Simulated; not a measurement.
# TiAl3: which structure is lowest, part 3 of 3

Which of 3 starting structures gives the lowest energy for TiAl3? Each is relaxed alike.

DFT PBE, scalar-relativistic, plane waves, PAW.

## 8. Candidate C: structure listed in a database for this formula (Pmm2, No. 25)

Symmetry: Pmm2, No. 25, orthorhombic system. Conventional cell: a = 2.840 Å, b = 4.681 Å, c = 4.901 Å, α = 90.00°, β = 90.00°, γ = 90.00°. Around Ti (site symmetry mm2) lie 10 Al at 2.83 to 2.85 Å and 2 Ti at 2.84 Å. Al (site symmetry mm2) is surrounded by 4 Ti at 2.83 to 2.84 Å and 8 Al at 2.84 to 2.86 Å. Al (site symmetry mm2) has 8 Al at 2.81 to 2.86 Å and 4 Ti at 2.85 Å as nearest neighbours. Around Al (site symmetry mm2) lie 10 Al at 2.81 to 2.86 Å and 2 Ti at 2.85 Å.

```cif
data_structure
_symmetry_space_group_name_H-M 'P 1'
_symmetry_Int_Tables_number 1
_cell_length_a 2.8397
_cell_length_b 4.6813
_cell_length_c 4.9007
_cell_angle_alpha 90.000
_cell_angle_beta 90.000
_cell_angle_gamma 90.000
_cell_volume 65.15
loop_
_atom_site_label
_atom_site_type_symbol
_atom_site_fract_x
_atom_site_fract_y
_atom_site_fract_z
_atom_site_occupancy
Ti1 Ti 0.00000 0.50000 0.16592 1
Al1 Al 0.50000 0.50000 0.66727 1
Al2 Al 0.50000 0.00000 0.33091 1
Al3 Al 0.00000 0.00000 0.83590 1
```

## 9. Probe: one point at the start (candidate C)

The input, input.yaml:

```yaml
crystal:
  lattice:
    - [2.839677, 0.0, 0.0]
    - [0.0, 4.681264, 0.0]
    - [0.0, 0.0, 4.900742]
  atoms:
    - { symbol: Ti, position: [0.0, 0.5, 0.165916] }
    - { symbol: Al, position: [0.5, 0.5, 0.667271] }
    - { symbol: Al, position: [0.5, 0.0, 0.330912] }
    - { symbol: Al, position: [0.0, 0.0, 0.8359] }
basis:
  ecutwfc: 420
kpoints:
  mp_grid: { grid: [6, 4, 4] }
hamiltonian:
  xc: pbe
scf:
  occupations: { method: gaussian, width: 0.1 }
  lower_state_search: "off"
output:
  forces: true
  stress: true
  eigenvalues: true
```

Started as:

```bash
$ dft run input.yaml --threads 1 --pin off --max-ram 2560MiB --backend cpu --events-out ev --progress --plain --runs-dir out
```

Output (excerpt; [...] marks lines left out):

```text
[...]
SCF converged after 6 iterations
Free energy (F): -4113.167213 eV
[...]
E sigma→0 (E₀):  -4113.159158 eV
Entropy (-TS):   -0.016111 eV (-4.028 meV/atom)
Fermi energy:    9.441071 eV
[...]
--- Forces (eV/Å), atoms counted from 1 ---
  atom   1  Ti     0.00000000     0.00000000    -0.05099919
  atom   2  Al     0.00000000     0.00000000    -0.01777999
  atom   3  Al     0.00000000     0.00000000    -0.00795511
  atom   4  Al     0.00000000     0.00000000     0.07671710
[...]
--- Stress (GPa, compression-positive) ---
       -1.372852       0.000000       0.000000
        0.000000      -0.075012       0.000000
        0.000000       0.000000       1.325099
  P = ⅓ Tr σ = -0.0409 GPa (-0.409 kbar)
--- Band table (eV; the first three rows and the last of 36) ---
  k-point 0: bands = ["-47.1457", "-23.4829", "-23.4642", "-23.1202", "-0.7756", "4.2846", "5.5210", "5.8661", "6.7184", "8.5879", "8.9722", "11.6842", "11.7656", "12.0541", "12.1495"]
[...]
```

Run time: 3.4 s. Hardware: 1 thread of Intel Xeon Platinum 8259CL at 2.50GHz (Skylake/Cascade Lake), shared host; peak memory 0.4 GiB.

The probe gives pressure 0.0 GPa, largest force 0.08 eV/Å, gap on this mesh none (metal). The gap decides the next run's mesh: 16×10×10 points.

## 10. Full relaxation (candidate C)

input.yaml, as its differences from that of step 9:

```diff
@@ -13,3 +13,3 @@
 kpoints:
-  mp_grid: { grid: [6, 4, 4] }
+  mp_grid: { grid: [16, 10, 10] }
 hamiltonian:
@@ -18,3 +18,2 @@
   occupations: { method: gaussian, width: 0.1 }
-  lower_state_search: "off"
 output:
@@ -23 +22,6 @@
   eigenvalues: true
+relax:
+  adjacent_minimum: "off"
+  f_tol: 0.01
+  max_steps: 80
+  cell: { stress_tol: 0.05 }
```

Started as:

```bash
$ dft run input.yaml --threads 1 --pin off --max-ram 2560MiB --backend cpu --events-out ev --progress --plain --runs-dir out
```

Output (excerpt; [...] marks lines left out):

```text
Warning: RAYON_NUM_THREADS=1 ignored (pool sized by the plan → 1); use --threads N
[...]
Pseudopotentials: kind: paw
Pseudopotential: Ti, paw, valence charge 12, recommended cutoff 420 eV (normal), Ti.paw
Pseudopotential: Al, paw, valence charge 3, recommended cutoff 420 eV (normal), Al.paw
Functional definition: PBE
[...]
Crystal: 4 atoms, lattice volume = 65.147 Å³
[...]
  F+E_penalty+E_count = -4113.14383563 eV   max|allowed force component| = 6.274e-3 eV/Å   (the final SCF, on the basis selected at the relaxed cell)
  cell:  # Å, volume = 65.1270 Å³
    - [2.800775729941264, 0.0, 0.0]
    - [0.0, 4.7145244778124304, 0.0]
    - [0.0, 0.0, 4.93224860728304]
  atoms:
    - { symbol: Ti, position: [0.0, 0.5, 0.16295354384734723] }
    - { symbol: Al, position: [0.5, 0.5, 0.6639938917101235] }
    - { symbol: Al, position: [0.5, 0.0, 0.3338339946904811] }
    - { symbol: Al, position: [0.0, 0.0, 0.839217569752048] }
```

It took 3.3 min on 1 thread of Intel Xeon Platinum 8259CL at 2.50GHz (Skylake/Cascade Lake), shared host; peak memory 0.71 GiB.

Step by step:

| step | energy from step 1 (eV/cell) | largest force component (eV/Å) | pressure (GPa) | volume (Å³) |
| --- | --- | --- | --- | --- |
| 1 | 0.0000 | 0.0469 | -0.03 | 65.15 |
| 2 | -0.0054 | 0.0383 | 0.01 | 65.12 |
| 3 | -0.0058 | 0.0192 | -0.02 | 65.15 |
| 4 | -0.0058 | 0.0063 | 0.01 | 65.13 |
| 5 | -0.0058 | 0.0063 | 0.01 | 65.13 |

Step 1 is the start. Step 5 repeats the geometry before it on a plane-wave basis chosen anew for that cell, so its energy need not be comparable with the rows above.

|  | before | after | change |
| --- | --- | --- | --- |
| a (Å) | 2.840 | 2.801 | -1.4 % |
| b (Å) | 4.681 | 4.715 | +0.7 % |
| c (Å) | 4.901 | 4.932 | +0.6 % |
| volume (Å³/atom) | 16.29 | 16.28 | 0.0 % |
| shortest distance (Å) | 2.811 | 2.801 | -0.4 % |
| space group (0.01 Å) | Pmm2 | Pmm2 | same |

Forces and stress were held to the start's 4 operations: a distortion of lower symmetry was not tested.

## 11. Variant: mixing.algorithm broyden, mixing.beta 0.2, mixing.ndim 16

The input, input.yaml:

```yaml
crystal:
  lattice:
    - [2.8007757299, 0.0, 0.0]
    - [0.0, 4.7145244778, 0.0]
    - [0.0, 0.0, 4.9322486073]
  atoms:
    - { symbol: Ti, position: [0.0, 0.5, 0.1629535438] }
    - { symbol: Al, position: [0.5, 0.5, 0.6639938917] }
    - { symbol: Al, position: [0.5, 0.0, 0.3338339947] }
    - { symbol: Al, position: [0.0, 0.0, 0.8392175698] }
basis:
  ecutwfc: 420
kpoints:
  mp_grid: { grid: [16, 10, 10] }
hamiltonian:
  xc: pbe
scf:
  occupations: { method: gaussian, width: 0.1 }
  mixing: { algorithm: broyden, beta: 0.2, ndim: 16 }
output:
  forces: true
  eigenvalues: true
  stress: true
```

Started as:

```bash
$ dft run input.yaml --threads 1 --pin off --max-ram 2560MiB --backend cpu --events-out ev --progress --plain --runs-dir out
```

Output (excerpt; [...] marks lines left out):

```text
Warning: RAYON_NUM_THREADS=1 ignored (pool sized by the plan → 1); use --threads N
[...]
Pseudopotentials: kind: paw
Pseudopotential: Ti, paw, valence charge 12, recommended cutoff 420 eV (normal), Ti.paw
Pseudopotential: Al, paw, valence charge 3, recommended cutoff 420 eV (normal), Al.paw
Functional definition: PBE
[...]
Crystal: 4 atoms, lattice volume = 65.127 Å³
[...]
  atom   4  Al     0.00000000     0.00000000     0.00500966
[...]
--- Stress (GPa, compression-positive) ---
        0.007807       0.000000       0.000000
        0.000000       0.003652       0.000000
        0.000000       0.000000       0.022733
  P = ⅓ Tr σ = 0.0114 GPa (0.114 kbar)
--- Band table (eV; the first three rows and the last of 324) ---
  k-point 0: bands = ["-47.1275", "-23.4591", "-23.4582", "-23.0659", "-0.7780", "4.2018", "5.4416", "5.8089", "6.6397", "8.5244", "8.9128", "11.8071", "11.8763", "11.9034", "12.0391"]
[...]
```

Wall time 54 s (1 thread of Intel Xeon Platinum 8259CL at 2.50GHz (Skylake/Cascade Lake), shared host); peak memory 0.66 GiB.

```csv
run,ending,energy change,pressure (GPa),gap (eV),force (eV/Å),cycles,time
step 10,converged,0,0.0,0.00,0.01,-,3.3 min
variant,converged,0.0 meV/atom,0.0,0.00,0.01,9,54 s
```

With the changed mixing the energy agrees within 0.5 meV/atom.

## 12. What came out

This closing draws on all 3 parts.

Formation energies count from the elements, computed with the same settings in runs not shown here.

| candidate | start | space group at the end | atoms | volume (Å³/atom) | energy above the lowest (meV/atom) | gap on the mesh (eV) | formation energy (eV/atom) |
| --- | --- | --- | --- | --- | --- | --- | --- |
| A | structure listed in a database for this formula (I4/mmm, No. 139) | I4/mmm | 4 | 15.94 | 0.0 | 0.00 | -0.396 |
| B | structure listed in a database for this formula (Pm-3m, No. 221) | Pm-3m | 4 | 15.76 | 29.1 | 0.00 | -0.367 |
| C | structure listed in a database for this formula (Pmm2, No. 25) | Pmm2 | 4 | 16.28 | 156.2 | 0.00 | -0.240 |

In words: The lowest is A, in I4/mmm; B follows 29 meV/atom higher. The ranking holds among these candidates alone. With -0.40 eV/atom the lowest lies under the elements, which doesn't yet make it stable against other compounds of them.
